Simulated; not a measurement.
# ScGa3: response to strain, part 2 of 2

Aim: deform ScGa3 (equal xx and yy strain of +1 %) and compute stress, forces and field gradients with LAPW, PAW and all-electron datasets made for the crystal.

DFT LDA; a database cell (COD). «Crystal datasets» are all-electron PAW datasets made for this crystal.

### 5 All-electron PAW on datasets made for the crystal

input.yaml reads:

```yaml
crystal:
  lattice:
    - [4.13595, 0.0, 0.0]
    - [0.0, 4.13595, 0.0]
    - [0.0, 0.0, 4.095]
  atoms:
    - { symbol: Sc, position: [0.0, 0.0, 0.0] }
    - { symbol: Ga, position: [0.0, 0.5, 0.5] }
    - { symbol: Ga, position: [0.5, 0.0, 0.5] }
    - { symbol: Ga, position: [0.5, 0.5, 0.0] }
kpoints:
  mp_grid: { grid: [9, 9, 9] }
scf:
  occupations: { method: fermi_dirac, width: 0.05 }
hamiltonian:
  xc: lda
  pseudopotentials: { kind: all_electron, datasets: crystal }
output:
  forces: true
  stress: true
  eigenvalues: true
  efg: { contact_densities: true }
```

Launch:

```sh
> dft run input.yaml --threads 1 --pin off --max-ram 4096MiB --backend cpu --events-out ev --progress --plain --runs-dir out
```

The log of the run:

```text
hamiltonian.pseudopotentials.datasets: crystal makes datasets for this crystal and solves the spheres of its atoms anew in each pass: cutoff 240.0 eV, the density's 960.0 eV; for an error of 0.50 meV an atom under PBE, 2.0 meV for the cell; an energy difference from a run of another recipe may be off by several times the error for the cell, under r2SCAN by more, where some 0.1 meV an atom stays at smaller errors; Sc in spheres of 1.376 Å, 11 of its electrons in bands; Ga in spheres of 1.376 Å, 13 of its electrons in bands
Engine: dft
Pseudopotentials: kind: all_electron
Pseudopotential: Sc, paw, valence charge 11, recommended cutoff 240 eV (normal), Koelling and Harmon's equation, gaussian nucleus
Pseudopotential: Ga, paw, valence charge 13, recommended cutoff 240 eV (normal), Koelling and Harmon's equation, gaussian nucleus
Functional definition: SPW92
  exchange = slater_x
  correlation = pw_c
Crystal: 4 atoms, lattice volume = 70.049 Å³
Basis set: ecut = 240 eV, 611 PW (Γ)
Bands: 30, of which v1, the nominal top of the filled ones, is band 25 counted from 1 (24 counted from 0)
Symmetry: 16 space group operations
Space group: P4/mmm (ITA 123), of the structure as read, at distance tolerance 4.1e-5 Å
k-points: 75 of 729
Non-local potential: Sc, projectors of the file, l = 0: 3, l = 1: 2, l = 2: 2
Non-local potential: Ga, projectors of the file, l = 0: 1, l = 1: 1, l = 2: 2
PAW form: soft (Blöchl's): semilocal exchange-correlation on the pseudo side does not see the compensation charge
PAW one-centre angular grid: Sc, 590 points (default); XC on its mesh's 1957 points in the sphere
PAW one-centre angular grid: Ga, 590 points (default); XC on its mesh's 1917 points in the sphere
Initial density: superposition of atomic densities (neutral atoms: chi_scale 0, normalization atom)
Initial wavefunctions: pseudopotential atomic-orbital guess
Functional: x = slater, c = lda
iter 1 solved again at ethr=9.19e-4 eV; its pass at ethr=1.00e-1 eV (dr2=4.60e-1 eV) is discarded
SCF iter   1: F=—  HF=-179222.904389 eV  |F-HF|=—  |Δ(HF+E_count)|=         —  Δρ=2.26e-2  dr2=4.91e-1  ethr=9.19e-4  ⟨swp⟩=3.7  Hψ=11290  notcnv=0
preconditioner: auto → Kerker (q_TF=auto, 2.579 Å⁻¹)  [metal: Δε(μ)=0.043 eV  Ē_g=15.205 eV  σ=0.050 eV  W_gap=0.20  n_scr=18 (ndim 8)  ℏωp=30.7 eV  f_vac=0.000  D(μ)=1.13/eV (n_scr^D=6)]
SCF iter   2: F=—  HF=-179222.818045 eV  |F-HF|=—  |Δ(HF+E_count)|=   8.63e-2  Δρ=1.47e-2  dr2=2.30e-1  ethr=9.19e-4  ⟨swp⟩=2.2  Hψ=4515  notcnv=0  defer=5
SCF iter   3: F=—  HF=-179222.786873 eV  |F-HF|=—  |Δ(HF+E_count)|=   3.12e-2  Δρ=4.97e-3  dr2=3.51e-2  ethr=4.59e-4  ⟨swp⟩=3.3  Hψ=5609  notcnv=0  defer=2
SCF iter   4: F=—  HF=-179222.777384 eV  |F-HF|=—  |Δ(HF+E_count)|=   9.49e-3  Δρ=2.15e-3  dr2=6.78e-3  ethr=7.01e-5  ⟨swp⟩=3.3  Hψ=5213  notcnv=0  defer=4
SCF iter   5: F=—  HF=-179222.776190 eV  |F-HF|=—  |Δ(HF+E_count)|=   1.19e-3  Δρ=1.12e-3  dr2=1.77e-3  ethr=1.36e-5  ⟨swp⟩=3.2  Hψ=4622  notcnv=0  defer=5
SCF iter   6: F=—  HF=-179222.775444 eV  |F-HF|=—  |Δ(HF+E_count)|=   7.45e-4  Δρ=5.84e-4  dr2=3.94e-4  ethr=3.53e-6  ⟨swp⟩=3.5  Hψ=5198  notcnv=0  defer=2
SCF iter   7: F=—  HF=-179222.775302 eV  |F-HF|=—  |Δ(HF+E_count)|=   1.42e-4  Δρ=3.21e-4  dr2=1.36e-4  ethr=7.89e-7  ⟨swp⟩=3.7  Hψ=5006  notcnv=0
iter 8 solved again at ethr=1.53e-8 eV; its pass at ethr=2.73e-7 eV (dr2=7.67e-6 eV) is discarded
SCF iter   8: F=—  HF=-179222.775270 eV  |F-HF|=—  |Δ(HF+E_count)|=   3.22e-5  Δρ=7.93e-5  dr2=6.89e-6  ethr=1.53e-8  ⟨swp⟩=3.1  Hψ=8998  notcnv=0  defer=5
eigensolver tolerance schedule: the retry pair's looser diagonalisation over-reported the residual by 0.11 of it (diagonalisation noise at 0.12 of the residual, at the tolerance the schedule requests for it); recorded, not acted on — ethr = c·dr2/N_el stays at c = 1.0e-1
SCF iter   9: F=—  HF=-179222.775271 eV  |F-HF|=—  |Δ(HF+E_count)|=   1.04e-6  Δρ=1.99e-5  dr2=4.19e-7  ethr=1.38e-8  ⟨swp⟩=3.3  Hψ=4619  notcnv=0  defer=2
SCF iter  10: F=—  HF=-179222.775271 eV  |F-HF|=—  |Δ(HF+E_count)|=   9.31e-9  Δρ=7.52e-6  dr2=5.50e-8  ethr=8.38e-10  ⟨swp⟩=4.0  Hψ=4851  notcnv=0
SCF iter  11: F=-179222.775271 eV  HF=-179222.775271 eV  |F-HF|=3.63e-8  |Δ(HF+E_count)|=   2.02e-8  Δρ=5.50e-6  dr2=3.28e-8  ethr=1.10e-10  ⟨swp⟩=3.3  Hψ=5463  notcnv=0
SCF 1 converged in 11 iterations: F = -179222.775278 eV  dr2 = 3.28e-8
  Residual-converged pass: ⟨swp⟩=4.0  Hψ=4497  notcnv=0  max |occ|·‖R‖ = 6.6e-6 eV (tolerance 6.7e-6 eV)  dr2=3.42e-8  dr2_onsite=2.38e-8  max |Δocc| = 3.5e-9
SCF converged after 11 iterations
Free energy (F): -179222.775278 eV
Harris-Foulkes:  -179222.775278 eV  (|F-HF|=3.63e-8)
Internal energy: -179222.766133 eV  (E = F + TS)
E sigma→0 (E₀):  -179222.770705 eV
Entropy (-TS):   -0.009144 eV (-2.286 meV/atom)
Past the cutoff: the bands carry plane waves up to 1.75 times it, of which those up to 1.5 times it add -0.000246 eV an atom, each by itself; the spheres take 0.000334 eV an atom off the energy for waves past 1.75 times it
By the cutoff:   a pressure is off by up to 0.008 GPa (1.2 times the spheres' own share and the shells' term, over an atom's volume, and 0.004 GPa: a bound that held against runs at twice the plane waves)
Past the cutoffs: a stress includes 0.0014 GPa for waves and charges beyond them, in addition to the slope of what the spheres take
In the spheres:  the bands' charges fall short by 1.9e-6 e at most (sound up to 1e-3)
Fermi energy:    13.004087 eV
--- Per-component energies (eV) ---
  The terms above E_closure are by the made datasets' own strengths, without shells solved beside the bands.
--- Forces (eV/Å), atoms counted from 1 ---
  atom   1  Sc     0.00000000     0.00000000     0.00000000
  atom   2  Ga     0.00000000     0.00000000     0.00000000
  atom   3  Ga     0.00000000     0.00000000     0.00000000
  atom   4  Ga     0.00000000     0.00000000     0.00000000
  max |Σ_I F_I| component: 2.11e-29 eV/Å
--- Stress (GPa, compression-positive) ---
       -7.070586       0.000000       0.000000
        0.000000      -7.070586       0.000000
        0.000000       0.000000      -5.985995
  P = ⅓ Tr σ = -6.7091 GPa (-67.091 kbar)
--- PAW observables at the nuclei: V_zz in 10²¹ V/m², potentials from the cell's mean, atoms counted from 1 ---
  atom   1  Sc V_zz =    -0.189776   η = 0.0000   by run symmetry: allowed
            electrostatic potential = -2368.707557 V   contact ρ = 48275.134067 e/Å³
  atom   2  Ga V_zz =    +6.552621   η = 0.0260   by run symmetry: allowed
            electrostatic potential = -4131.146773 V   contact ρ = 186549.863399 e/Å³
  atom   3  Ga V_zz =    +6.552621   η = 0.0260   by run symmetry: allowed
            electrostatic potential = -4131.146773 V   contact ρ = 186549.863400 e/Å³
  atom   4  Ga V_zz =    +6.280056   η = 0.0000   by run symmetry: allowed
            electrostatic potential = -4131.140858 V   contact ρ = 186549.691092 e/Å³
--- Band table (eV; the first three rows and the last of 75) ---
  k-point 0: bands = ["-35.8888", "-14.8351", "-14.8351", "-14.8279", "-2.1119", "-2.0924", "-2.0924", "-2.0859", "-1.9659", "-1.9604", "-1.8383", "-1.8383", "-1.8377", "-1.7803", "-1.7770", "-1.6684", "-1.6600", "-1.6561", "-1.6561", "2.2239", "9.7296", "9.8592", "11.0995", "11.0995", "11.2296", "14.6594", "14.6851"]
  k-point 1: bands = ["-35.8886", "-14.8350", "-14.8350", "-14.8316", "-2.1017", "-2.0828", "-2.0811", "-2.0811", "-1.9570", "-1.9567", "-1.8406", "-1.8374", "-1.8374", "-1.7838", "-1.7800", "-1.6746", "-1.6703", "-1.6703", "-1.6600", "2.3379", "8.9930", "9.8245", "11.1386", "11.1386", "11.8889", "14.5909", "14.5909"]
  k-point 2: bands = ["-35.8882", "-14.8412", "-14.8346", "-14.8346", "-2.0746", "-2.0734", "-2.0484", "-2.0484", "-1.9480", "-1.9313", "-1.8483", "-1.8357", "-1.8357", "-1.8040", "-1.7795", "-1.7099", "-1.7099", "-1.6923", "-1.6600", "2.6768", "7.6529", "10.1100", "11.2340", "11.2340", "12.7694", "14.3695", "14.4340"]
  k-point 74: bands = ["-35.8856", "-14.8544", "-14.8542", "-14.8500", "-2.0184", "-2.0108", "-2.0063", "-2.0041", "-1.9451", "-1.9385", "-1.9316", "-1.8402", "-1.8309", "-1.8282", "-1.8006", "-1.7986", "-1.6858", "-1.6843", "-1.6754", "6.8080", "7.3609", "7.3756", "9.0872", "10.1608", "10.1748", "10.2005", "15.4012"]
```

Run time: 29 s. Hardware: 1 thread of Arm Neoverse V1, shared host; peak memory 0.63 GiB.

Result: pressure -6.71 GPa; no gap; Vzz Sc1 -0.19 (η = 0.00), Ga2 6.55 (η = 0.03), Ga4 6.28 (η = 0.00) (10²¹ V/m²).

### 6 Stress and forces compared

Stress (GPa, compression positive):

```
          method     xx     yy     zz    yz    xz    xy
            LAPW  -7.07  -7.07  -5.99  0.00  0.00  0.00
             PAW  -7.10  -7.10  -6.01  0.00  0.00  0.00
crystal datasets  -7.07  -7.07  -5.99  0.00  0.00  0.00
```

| method | pressure (GPa) | Vzz Sc1 (10²¹ V/m²) | Vzz Ga2 (10²¹ V/m²) | Vzz Ga4 (10²¹ V/m²) | SCF cycles, by the record's count |
| --- | --- | --- | --- | --- | --- |
| LAPW | -6.71 | – | – | – | 11 |
| PAW | -6.74 | -0.18 | 6.54 | 6.28 | 7 |
| crystal datasets | -6.71 | -0.19 | 6.55 | 6.28 | 11 |

### 7 Results

What follows sums up all 2 parts.

| quantity | value |
| --- | --- |
| pressure | LAPW -6.71, PAW -6.74, crystal datasets -6.71 GPa |
| largest shear or deviatoric stress (LAPW) | 0.72 GPa |

**Reading.** The largest part of the stress beyond the pressure is 0.72 GPa in size, in the zz component; the atoms are carried along and not relaxed. No run of the undeformed cell stands beside it, so pressure and stress hold what the given cell had before the change, as far as its symmetry allows. PAW: stress within 0.03 GPa of LAPW. Crystal datasets: stress within 0.01 GPa of LAPW.
